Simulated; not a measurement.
# C₁₁H₁₀: a spread of methods and bases

How do the results and run time of C₁₁H₁₀ respond when the settings are drawn wide?

Method: the settings change from run to run; program: unnamed code, Gaussian basis.

## 1. The molecule

An earlier PBE0-D4 in a triple-zeta def2 set relaxation fixed the geometry.

SMILES `Cc1ccc2ccccc2c1`, 21 atoms, charge 0, spin multiplicity 1.

Atoms are counted from 1 here; the program's logs count them from 0.

Bond lengths: C1–C2 1.497 Å, C1–H12 1.094 Å, C1–H13 1.091 Å, C1–H14 1.094 Å, C2–C3 1.415 Å, C2–C11 1.370 Å, C3–C4 1.365 Å, C3–H15 1.085 Å, C4–C5 1.412 Å, C4–H16 1.085 Å, C5–C6 1.411 Å, C5–C10 1.420 Å, C6–C7 1.368 Å, C6–H17 1.085 Å, C7–C8 1.408 Å, C7–H18 1.084 Å, C8–C9 1.368 Å, C8–H19 1.084 Å and more. Angles: C2–C1–H12 111.1°, C2–C1–H13 111.4°, C2–C1–H14 111.1°, H12–C1–H13 108.0°, H12–C1–H14 107.0°, H13–C1–H14 108.0°, C1–C2–C3 119.7°, C1–C2–C11 121.8°, C3–C2–C11 118.5°, C2–C3–C4 121.3°, C2–C3–H15 118.9°, C4–C3–H15 119.8°, C3–C4–C5 120.9°, C3–C4–H16 120.3°, C5–C4–H16 118.8°, C4–C5–C6 122.4°, C4–C5–C10 118.4°, C6–C5–C10 119.1° and more.

## 2. B3LYP5/cc-pVTZ-DK

Contents of in.yaml:

```yaml
crystal:
  periodic: [false, false, false]
  atoms:
    - {symbol: C, position_ang: [1.658750, -2.532686, -1.447718]}
    - {symbol: C, position_ang: [0.752693, -1.468303, -0.913166]}
    - {symbol: C, position_ang: [-0.592545, -1.409038, -1.348480]}
    - {symbol: C, position_ang: [-1.447059, -0.452550, -0.882001]}
    - {symbol: C, position_ang: [-1.013747, 0.512343, 0.053899]}
    - {symbol: C, position_ang: [-1.868578, 1.514984, 0.557829]}
    - {symbol: C, position_ang: [-1.412488, 2.432775, 1.463994]}
    - {symbol: C, position_ang: [-0.077046, 2.386925, 1.906367]}
    - {symbol: C, position_ang: [0.774583, 1.425739, 1.434767]}
    - {symbol: C, position_ang: [0.333562, 0.465052, 0.499527]}
    - {symbol: C, position_ang: [1.188135, -0.539416, -0.005807]}
    - {symbol: H, position_ang: [1.274102, -3.529991, -1.215114]}
    - {symbol: H, position_ang: [2.661315, -2.450537, -1.026069]}
    - {symbol: H, position_ang: [1.742661, -2.467769, -2.536458]}
    - {symbol: H, position_ang: [-0.944084, -2.142113, -2.067660]}
    - {symbol: H, position_ang: [-2.475601, -0.421633, -1.226477]}
    - {symbol: H, position_ang: [-2.897102, 1.545866, 0.213377]}
    - {symbol: H, position_ang: [-2.077927, 3.199077, 1.844613]}
    - {symbol: H, position_ang: [0.274813, 3.118730, 2.624573]}
    - {symbol: H, position_ang: [1.804332, 1.389027, 1.774849]}
    - {symbol: H, position_ang: [2.216732, -0.565781, 0.341958]}
basis:
  gaussian: {orbitals: cc-pVTZ-DK}
hamiltonian: {xc: {name: B3LYP5}}
```

Started as:

```sh
$ dft run in.yaml --threads 5 --pin off --events-out ev --progress --plain --max-ram 66560MiB --backend cuda --devices 0, --max-vram 37GiB
```

The log of the run:

```text
Functional definition: B3LYP5
  name "B3LYP5"
  cite "Stephens, Devlin, Chabalowski & Frisch, J. Phys. Chem. 98, 11623 (1994) doi:10.1021/j100096a001"
  cite "Becke, Phys. Rev. A 38, 3098 (1988) doi:10.1103/PhysRevA.38.3098"
  cite "Lee, Yang & Parr, Phys. Rev. B 37, 785 (1988) doi:10.1103/PhysRevB.37.785"
  cite "Vosko, Wilk & Nusair, Can. J. Phys. 58, 1200 (1980) doi:10.1139/p80-159"
  parameter a0 = 0.2
  parameter ax = 0.72
  parameter ac = 0.81
  exchange = (1 - a0 - ax)*slater_x + ax*b88_x + a0*exact_x
  correlation = (1 - ac)*vwn5_c + ac*lyp_c
2415 factors; their error is unknown
mean field evaluation 1: about -11554.9717 eV, gradient 8.2e1 eV
mean field evaluation 2: about -11550.0067 eV, gradient 9.2e1 eV
mean field evaluation 4: about -11571.3763 eV, gradient 7.2e0 eV
mean field evaluation 8: about -11571.4632 eV, gradient 4.5e-1 eV
mean field evaluation 16: about -11571.4635 eV, gradient 2.2e-4 eV
mean field -11571.46350270 eV, -425.2434403045 hartree, gradient 3.4e-5 eV, S^2 0.000000; 0 other end points of the search recorded, 0 dependent functions left out
reference -11571.46384247 eV, -425.2434527909 hartree; 38, 38 occupied and 432, 432 virtual orbitals, 2415 factors
Total energy: -11571.46384247 eV, -425.2434527909 hartree
Relativity: scalar
```

It took 8.1 s on 1 × H100 (card shared with other runs) with 5 threads of AMD EPYC 7R13, shared host.

## 3. B2PLYP/aug-pcseg-2

Set apart from the defaults: atoms shaken by 0.08 Å.

Contents of in.yaml:

```yaml
crystal:
  periodic: [false, false, false]
  atoms:
    - {symbol: C, position_ang: [1.580319, -2.701304, -1.557061]}
    - {symbol: C, position_ang: [0.827807, -1.486284, -0.883636]}
    - {symbol: C, position_ang: [-0.743966, -1.502237, -1.400206]}
    - {symbol: C, position_ang: [-1.381378, -0.566774, -0.858474]}
    - {symbol: C, position_ang: [-1.193949, 0.545168, 0.035412]}
    - {symbol: C, position_ang: [-1.833392, 1.528982, 0.502495]}
    - {symbol: C, position_ang: [-1.416370, 2.455073, 1.411704]}
    - {symbol: C, position_ang: [-0.129081, 2.411331, 1.820996]}
    - {symbol: C, position_ang: [0.882312, 1.538897, 1.389137]}
    - {symbol: C, position_ang: [0.266929, 0.483020, 0.598142]}
    - {symbol: C, position_ang: [1.100266, -0.531992, -0.010894]}
    - {symbol: H, position_ang: [1.263389, -3.494448, -1.232960]}
    - {symbol: H, position_ang: [2.764641, -2.506487, -0.988770]}
    - {symbol: H, position_ang: [1.761260, -2.552846, -2.539237]}
    - {symbol: H, position_ang: [-0.969178, -2.144289, -2.203936]}
    - {symbol: H, position_ang: [-2.365575, -0.322353, -1.191995]}
    - {symbol: H, position_ang: [-2.864902, 1.584750, 0.262435]}
    - {symbol: H, position_ang: [-2.069532, 3.203846, 1.906918]}
    - {symbol: H, position_ang: [0.225743, 3.093652, 2.495548]}
    - {symbol: H, position_ang: [1.763037, 1.370495, 1.807804]}
    - {symbol: H, position_ang: [2.315172, -0.513477, 0.405176]}
basis:
  gaussian: {orbitals: aug-pcseg-2}
hamiltonian: {xc: {name: B2PLYP}}
output: {forces: true}
```

Launched as before.

The log of the run:

```text
Functional definition: B2PLYP
  name "B2PLYP"
  cite "Grimme, J. Chem. Phys. 124, 034108 (2006) doi:10.1063/1.2148954"
  cite "Becke, Phys. Rev. A 38, 3098 (1988) doi:10.1103/PhysRevA.38.3098"
  cite "Lee, Yang & Parr, Phys. Rev. B 37, 785 (1988) doi:10.1103/PhysRevB.37.785"
  parameter a = 0.53
  parameter c = 0.27
  exchange = (1 - a)*b88_x + a*exact_x
  correlation = (1 - c)*lyp_c + c*(mp2_os + mp2_ss)
4414 factors; integrals over basis functions are off by at most 8.6e-4 eV
mean field evaluation 1: about -11528.9916 eV, gradient 7.2e1 eV
mean field evaluation 2: about -11529.3087 eV, gradient 7.2e1 eV
mean field evaluation 4: about -11542.1231 eV, gradient 9.2e0 eV
mean field evaluation 8: about -11542.3402 eV, gradient 2.9e-1 eV
mean field evaluation 16: about -11542.3404 eV, gradient 6.9e-4 eV
mean field -11542.34041919 eV, -424.1731867258 hartree, gradient 5.1e-6 eV, S^2 0.000000; 0 other end points of the search recorded, 8 dependent functions left out
11 core orbitals not correlated: weight in the atoms' cores, before any rotation towards them, 1.000 or more for the frozen orbitals, at most 0.000 for the correlated occupied ones
reference -11542.34069747 eV, -424.1731969525 hartree; 27, 27 occupied and 690, 690 virtual orbitals, 4414 factors
second order -58.30181024 eV of doubles, -0.00000000 eV of singles
the calculation of the forces begins
Total energy: -11558.08218624 eV, -424.7516859947 hartree
Atom 0 at     1.580319    -2.701304    -1.557061 Å, force     7.078390    11.423713     3.588937 eV/Å
Atom 1 at     0.827807    -1.486284    -0.883636 Å, force    -4.608114    -3.025805    -3.525512 eV/Å
Atom 2 at    -0.743966    -1.502237    -1.400206 Å, force     8.222690    -2.157380     0.742525 eV/Å
Atom 3 at    -1.381378    -0.566774    -0.858474 Å, force    -6.953182     5.773959     1.261831 eV/Å
Atom 4 at    -1.193949     0.545168     0.035412 Å, force    11.074810    -6.169556     0.339311 eV/Å
Atom 5 at    -1.833392     1.528982     0.502495 Å, force    -6.296641     4.008055     1.239460 eV/Å
Atom 6 at    -1.416370     2.455073     1.411704 Å, force    -0.252823     1.078115     0.975177 eV/Å
Atom 7 at    -0.129081     2.411331     1.820996 Å, force     2.755456    -0.211386     0.047904 eV/Å
Atom 8 at     0.882312     1.538897     1.389137 Å, force    -7.635010    -2.369116    -2.783011 eV/Å
Atom 9 at     0.266929     0.483020     0.598142 Å, force     0.214239     0.668226    -2.052237 eV/Å
Atom 10 at     1.100266    -0.531992    -0.010894 Å, force     4.961055     0.561073     2.730924 eV/Å
Atom 11 at     1.263389    -3.494448    -1.232960 Å, force    -3.513228    -8.589738     2.961229 eV/Å
Atom 12 at     2.764641    -2.506487    -0.988770 Å, force    -3.114334    -1.086753    -1.825547 eV/Å
Atom 13 at     1.761260    -2.552846    -2.539237 Å, force     0.108926     0.148346    -3.101055 eV/Å
Atom 14 at    -0.969178    -2.144289    -2.203936 Å, force    -0.679353    -0.534982    -0.481439 eV/Å
Atom 15 at    -2.365575    -0.322353    -1.191995 Å, force    -1.332936    -0.838209    -0.923457 eV/Å
Atom 16 at    -2.864902     1.584750     0.262435 Å, force    -1.156599     0.227182    -0.501431 eV/Å
Atom 17 at    -2.069532     3.203846     1.906918 Å, force     0.297357    -0.756265    -0.851306 eV/Å
Atom 18 at     0.225743     3.093652     2.495548 Å, force     0.365874     1.966030     1.798385 eV/Å
Atom 19 at     1.763037     1.370495     1.807804 Å, force     3.857385    -0.072025     1.549682 eV/Å
Atom 20 at     2.315172    -0.513477     0.405176 Å, force    -3.393963    -0.043485    -1.190370 eV/Å
Dipole moment:    -0.039399    -0.049951    -0.043859 e Å
```

Run time: 35 s. Hardware: 1 × H100 (card shared with other runs) with 5 threads of AMD EPYC 7R13, shared host; peak host memory 11 GiB.

Largest force 13.910 eV/Å, dipole 0.37 D.

## 4. revPBE0/aug-cc-pVTZ

Options: density fitting with def2-universal-jkfit, D4 dispersion.

Contents of in.yaml:

```yaml
crystal:
  periodic: [false, false, false]
  atoms:
    - {symbol: C, position_ang: [1.658750, -2.532686, -1.447718]}
    - {symbol: C, position_ang: [0.752693, -1.468303, -0.913166]}
    - {symbol: C, position_ang: [-0.592545, -1.409038, -1.348480]}
    - {symbol: C, position_ang: [-1.447059, -0.452550, -0.882001]}
    - {symbol: C, position_ang: [-1.013747, 0.512343, 0.053899]}
    - {symbol: C, position_ang: [-1.868578, 1.514984, 0.557829]}
    - {symbol: C, position_ang: [-1.412488, 2.432775, 1.463994]}
    - {symbol: C, position_ang: [-0.077046, 2.386925, 1.906367]}
    - {symbol: C, position_ang: [0.774583, 1.425739, 1.434767]}
    - {symbol: C, position_ang: [0.333562, 0.465052, 0.499527]}
    - {symbol: C, position_ang: [1.188135, -0.539416, -0.005807]}
    - {symbol: H, position_ang: [1.274102, -3.529991, -1.215114]}
    - {symbol: H, position_ang: [2.661315, -2.450537, -1.026069]}
    - {symbol: H, position_ang: [1.742661, -2.467769, -2.536458]}
    - {symbol: H, position_ang: [-0.944084, -2.142113, -2.067660]}
    - {symbol: H, position_ang: [-2.475601, -0.421633, -1.226477]}
    - {symbol: H, position_ang: [-2.897102, 1.545866, 0.213377]}
    - {symbol: H, position_ang: [-2.077927, 3.199077, 1.844613]}
    - {symbol: H, position_ang: [0.274813, 3.118730, 2.624573]}
    - {symbol: H, position_ang: [1.804332, 1.389027, 1.774849]}
    - {symbol: H, position_ang: [2.216732, -0.565781, 0.341958]}
basis:
  gaussian: {orbitals: aug-cc-pVTZ, fitting: {mean_field: def2-universal-jkfit}}
hamiltonian: {xc: {name: revPBE0}, dispersion: d4}
output: {forces: true}
```

Launched as before.

The log of the run:

```text
Functional definition: revPBE0
  name "revPBE0"
  cite "Zhang & Yang, Phys. Rev. Lett. 80, 890 (1998) doi:10.1103/PhysRevLett.80.890"
  cite "Adamo & Barone, J. Chem. Phys. 110, 6158 (1999) doi:10.1063/1.478522"
  cite "Perdew, Burke & Ernzerhof, Phys. Rev. Lett. 77, 3865 (1996) doi:10.1103/PhysRevLett.77.3865"
  parameter a = 0.25
  parameter kappa = 1.245
  parameter beta = 0.06672455060314922
  exchange = (1 - a)*pbe_x(kappa = kappa, mu = beta*pi^2/3) + a*exact_x
  correlation = pbe_c(beta = beta)
1005 factors; integrals over basis functions are off by at most 9.4e-1 eV
mean field evaluation 1: about -11552.1275 eV, gradient 8.3e1 eV
mean field evaluation 2: about -11546.5990 eV, gradient 9.4e1 eV
mean field evaluation 4: about -11569.2416 eV, gradient 8.1e0 eV
mean field evaluation 8: about -11569.3879 eV, gradient 4.5e-1 eV
mean field evaluation 16: about -11569.3883 eV, gradient 1.9e-4 eV
mean field -11569.38825424 eV, -425.1671763303 hartree, gradient 4.2e-5 eV, S^2 0.000000; 0 other end points of the search recorded, 0 dependent functions left out
the calculation of the forces begins
reference -11569.38834406 eV, -425.1671796313 hartree; 38, 38 occupied and 698, 698 virtual orbitals, 1005 factors
Total energy: -11570.95324717 eV, -425.2246887598 hartree
Atom 0 at     1.658750    -2.532686    -1.447718 Å, force     0.078271    -0.081734    -0.038056 eV/Å
Atom 1 at     0.752693    -1.468303    -0.913166 Å, force    -0.003102     0.005470     0.003150 eV/Å
Atom 2 at    -0.592545    -1.409038    -1.348480 Å, force    -0.030502    -0.091731    -0.085081 eV/Å
Atom 3 at    -1.447059    -0.452550    -0.882001 Å, force    -0.119664     0.019709    -0.027101 eV/Å
Atom 4 at    -1.013747     0.512343     0.053899 Å, force     0.014243    -0.001099     0.005122 eV/Å
Atom 5 at    -1.868578     1.514984     0.557829 Å, force    -0.116697    -0.014169    -0.053369 eV/Å
Atom 6 at    -1.412488     2.432775     1.463994 Å, force    -0.081860     0.093184     0.044465 eV/Å
Atom 7 at    -0.077046     2.386925     1.906367 Å, force     0.043580     0.087898     0.087080 eV/Å
Atom 8 at     0.774583     1.425739     1.434767 Å, force     0.124595    -0.022473     0.026817 eV/Å
Atom 9 at     0.333562     0.465052     0.499527 Å, force    -0.014649    -0.002004    -0.007143 eV/Å
Atom 10 at     1.188135    -0.539416    -0.005807 Å, force     0.113258     0.003927     0.042953 eV/Å
Atom 11 at     1.274102    -3.529991    -1.215114 Å, force     0.002228     0.008476    -0.001410 eV/Å
Atom 12 at     2.661315    -2.450537    -1.026069 Å, force    -0.009401    -0.005639    -0.007660 eV/Å
Atom 13 at     1.742661    -2.467769    -2.536458 Å, force    -0.001304     0.000589     0.008752 eV/Å
Atom 14 at    -0.944084    -2.142113    -2.067660 Å, force     0.003698     0.016147     0.014691 eV/Å
Atom 15 at    -2.475601    -0.421633    -1.226477 Å, force     0.021433    -0.003836     0.004489 eV/Å
Atom 16 at    -2.897102     1.545866     0.213377 Å, force     0.020438     0.003034     0.009901 eV/Å
Atom 17 at    -2.077927     3.199077     1.844613 Å, force     0.009625    -0.010628    -0.004546 eV/Å
Atom 18 at     0.274813     3.118730     2.624573 Å, force    -0.005393    -0.009816    -0.009931 eV/Å
Atom 19 at     1.804332     1.389027     1.774849 Å, force    -0.021931     0.004699    -0.004153 eV/Å
Atom 20 at     2.216732    -0.565781     0.341958 Å, force    -0.026865    -0.000004    -0.008971 eV/Å
Dipole moment:     0.042996    -0.084766    -0.052982 e Å
```

Wall time 11 s (1 × H100 (card shared with other runs) with 5 threads of AMD EPYC 7R13, shared host).

Largest force 0.132 eV/Å, dipole 0.52 D.

## 5. BLYP/6-31G*

This run has multiplicity 3, atoms shaken by 0.08 Å, D3(BJ) dispersion, the search for lower states set to off.

Contents of in.yaml:

```yaml
crystal:
  periodic: [false, false, false]
  atoms:
    - {symbol: C, position_ang: [1.603036, -2.531404, -1.354448]}
    - {symbol: C, position_ang: [0.804743, -1.299439, -0.946098]}
    - {symbol: C, position_ang: [-0.549410, -1.410270, -1.378654]}
    - {symbol: C, position_ang: [-1.409825, -0.398831, -0.733312]}
    - {symbol: C, position_ang: [-0.980564, 0.536751, 0.252834]}
    - {symbol: C, position_ang: [-1.757487, 1.428165, 0.582051]}
    - {symbol: C, position_ang: [-1.523109, 2.419182, 1.337037]}
    - {symbol: C, position_ang: [-0.077159, 2.456454, 1.900760]}
    - {symbol: C, position_ang: [0.742922, 1.230427, 1.499021]}
    - {symbol: C, position_ang: [0.475163, 0.399567, 0.446883]}
    - {symbol: C, position_ang: [0.991242, -0.553735, -0.083309]}
    - {symbol: H, position_ang: [1.222178, -3.490808, -1.203524]}
    - {symbol: H, position_ang: [2.681604, -2.540898, -1.092354]}
    - {symbol: H, position_ang: [1.726887, -2.425384, -2.536935]}
    - {symbol: H, position_ang: [-0.967649, -2.181652, -1.973299]}
    - {symbol: H, position_ang: [-2.402563, -0.318234, -1.219358]}
    - {symbol: H, position_ang: [-2.994975, 1.680696, 0.228168]}
    - {symbol: H, position_ang: [-2.087548, 3.371531, 1.886268]}
    - {symbol: H, position_ang: [0.246523, 3.114254, 2.683534]}
    - {symbol: H, position_ang: [1.701825, 1.433779, 1.723222]}
    - {symbol: H, position_ang: [2.304372, -0.616291, 0.366654]}
basis:
  gaussian: {orbitals: "6-31G*"}
magnetization: {spin_polarized: true, initial_magnetization: 2}
hamiltonian: {xc: {name: BLYP}, dispersion: d3bj}
scf: {lower_state_search: off}
```

Started as:

```sh
$ dft run in.yaml --threads 5 --pin off --events-out ev --progress --plain --max-ram 66560MiB --backend cpu
```

The log of the run:

```text
Functional definition: BLYP
  name "BLYP"
  cite "Becke, Phys. Rev. A 38, 3098 (1988) doi:10.1103/PhysRevA.38.3098"
  cite "Lee, Yang & Parr, Phys. Rev. B 37, 785 (1988) doi:10.1103/PhysRevB.37.785"
  parameter beta = 0.0042
  parameter a = 0.04918
  parameter b = 0.132
  parameter c = 0.2533
  parameter d = 0.349
  exchange = b88_x(beta = beta)
  correlation = lyp_c(a = a, b = b, c = c, d = d)
these checks for a lower state are left out or cut short: stability, starts, cluster_reference, orbital_swaps, neighbouring_geometries, increment
2229 factors; their error is unknown
mean field evaluation 1: about -11527.7421 eV, gradient 6.7e1 eV
mean field evaluation 2: about -11463.1372 eV, gradient 1.2e2 eV
mean field evaluation 4: about -11544.2260 eV, gradient 3.5e1 eV
mean field evaluation 8: about -11552.3060 eV, gradient 1.2e0 eV
mean field evaluation 16: about -11552.1295 eV, gradient 9.0e-2 eV
mean field evaluation 32: about -11552.1295 eV, gradient 1.8e-5 eV
mean field -11552.12954448 eV, -424.5329304450 hartree, gradient 5.5e-6 eV, S^2 2.021795; 0 other end points of the search recorded, 0 dependent functions left out
reference -11552.12995163 eV, -424.5329454077 hartree; 39, 37 occupied and 146, 148 virtual orbitals, 2229 factors
Total energy: -11553.53618918 eV, -424.5846236842 hartree
Checks for a lower state left out: stability, starts, cluster_reference, orbital_swaps, neighbouring_geometries, increment
```

Run time: 4.4 s. Hardware: 5 threads of AMD EPYC 7R13, shared host.

⟨S²⟩ 2.022.

## 6. revPBE/def2-mTZVPP

Contents of in.yaml:

```yaml
crystal:
  periodic: [false, false, false]
  atoms:
    - {symbol: C, position_ang: [1.658750, -2.532686, -1.447718]}
    - {symbol: C, position_ang: [0.752693, -1.468303, -0.913166]}
    - {symbol: C, position_ang: [-0.592545, -1.409038, -1.348480]}
    - {symbol: C, position_ang: [-1.447059, -0.452550, -0.882001]}
    - {symbol: C, position_ang: [-1.013747, 0.512343, 0.053899]}
    - {symbol: C, position_ang: [-1.868578, 1.514984, 0.557829]}
    - {symbol: C, position_ang: [-1.412488, 2.432775, 1.463994]}
    - {symbol: C, position_ang: [-0.077046, 2.386925, 1.906367]}
    - {symbol: C, position_ang: [0.774583, 1.425739, 1.434767]}
    - {symbol: C, position_ang: [0.333562, 0.465052, 0.499527]}
    - {symbol: C, position_ang: [1.188135, -0.539416, -0.005807]}
    - {symbol: H, position_ang: [1.274102, -3.529991, -1.215114]}
    - {symbol: H, position_ang: [2.661315, -2.450537, -1.026069]}
    - {symbol: H, position_ang: [1.742661, -2.467769, -2.536458]}
    - {symbol: H, position_ang: [-0.944084, -2.142113, -2.067660]}
    - {symbol: H, position_ang: [-2.475601, -0.421633, -1.226477]}
    - {symbol: H, position_ang: [-2.897102, 1.545866, 0.213377]}
    - {symbol: H, position_ang: [-2.077927, 3.199077, 1.844613]}
    - {symbol: H, position_ang: [0.274813, 3.118730, 2.624573]}
    - {symbol: H, position_ang: [1.804332, 1.389027, 1.774849]}
    - {symbol: H, position_ang: [2.216732, -0.565781, 0.341958]}
basis:
  gaussian: {orbitals: def2-mTZVPP}
hamiltonian: {xc: {name: revPBE}}
```

Launched as before.

The log of the run:

```text
Functional definition: revPBE
  name "revPBE"
  cite "Zhang & Yang, Phys. Rev. Lett. 80, 890 (1998) doi:10.1103/PhysRevLett.80.890"
  cite "Perdew, Burke & Ernzerhof, Phys. Rev. Lett. 77, 3865 (1996) doi:10.1103/PhysRevLett.77.3865"
  parameter kappa = 1.245
  parameter beta = 0.06672455060314922
  exchange = pbe_x(kappa = kappa, mu = beta*pi^2/3)
  correlation = pbe_c(beta = beta)
2604 factors; their error is unknown
mean field evaluation 1: about -11547.8328 eV, gradient 9.4e1 eV
mean field evaluation 2: about -11518.9259 eV, gradient 1.4e2 eV
mean field evaluation 4: about -11569.8492 eV, gradient 1.8e1 eV
mean field evaluation 8: about -11570.6947 eV, gradient 4.2e-1 eV
mean field evaluation 16: about -11570.6219 eV, gradient 2.9e-2 eV
mean field -11570.62190611 eV, -425.2125122004 hartree, gradient 6.7e-5 eV, S^2 0.000000; 0 other end points of the search recorded, 0 dependent functions left out
reference -11570.62196910 eV, -425.2125145150 hartree; 38, 38 occupied and 221, 221 virtual orbitals, 2604 factors
Total energy: -11570.62196910 eV, -425.2125145150 hartree
```

It took 4.5 s on 5 threads of AMD EPYC 7R13, shared host.

## 7. revPBE/def2-TZVPD

Set apart from the defaults: charge +1, multiplicity 2, a grid of angular degree 23, D3(BJ) dispersion, high accuracy.

in.yaml, as its differences from that of step 6:

```diff
@@ -25,3 +25,6 @@
 basis:
-  gaussian: {orbitals: def2-mTZVPP}
-hamiltonian: {xc: {name: revPBE}}
+  gaussian: {orbitals: def2-TZVPD, final_grid: {core_spheres: 8, valence_spheres: 7, degree: 23}}
+total_charge: 1
+magnetization: {spin_polarized: true, initial_magnetization: 1}
+hamiltonian: {xc: {name: revPBE}, dispersion: d3bj}
+accuracy: high
```

Started as:

```sh
$ dft run in.yaml --threads 5 --pin off --events-out ev --progress --plain --max-ram 66560MiB --backend cuda --devices 0, --max-vram 37GiB
```

The log of the run:

```text
Functional definition: revPBE
  name "revPBE"
  cite "Zhang & Yang, Phys. Rev. Lett. 80, 890 (1998) doi:10.1103/PhysRevLett.80.890"
  cite "Perdew, Burke & Ernzerhof, Phys. Rev. Lett. 77, 3865 (1996) doi:10.1103/PhysRevLett.77.3865"
  parameter kappa = 1.245
  parameter beta = 0.06672455060314922
  exchange = pbe_x(kappa = kappa, mu = beta*pi^2/3)
  correlation = pbe_c(beta = beta)
8175 factors; integrals over basis functions are off by at most 3.6e-8 eV
mean field evaluation 1: about -11537.0593 eV, gradient 7.2e1 eV
mean field evaluation 2: about -11501.8943 eV, gradient 1.1e2 eV
mean field evaluation 4: about -11560.9592 eV, gradient 2.1e1 eV
mean field evaluation 8: about -11563.5634 eV, gradient 3.7e-1 eV
mean field evaluation 16: about -11563.5546 eV, gradient 5.3e-3 eV
mean field evaluation 32: about -11563.5546 eV, gradient 8.7e-7 eV
mean field -11563.55461716 eV, -424.9527941216 hartree, gradient 8.7e-8 eV, S^2 0.755552; 3 other end points of the search recorded, 0 dependent functions left out
reference -11563.55462602 eV, -424.9527944473 hartree; 38, 37 occupied and 459, 460 virtual orbitals, 8175 factors
Total energy: -11565.22312937 eV, -425.0141108146 hartree
```

It took 27 s on 1 × H100 (card shared with other runs) with 5 threads of AMD EPYC 7R13, shared host; peak host memory 2 GiB.

⟨S²⟩ 0.756.

(Continued in part 2 of 2.)
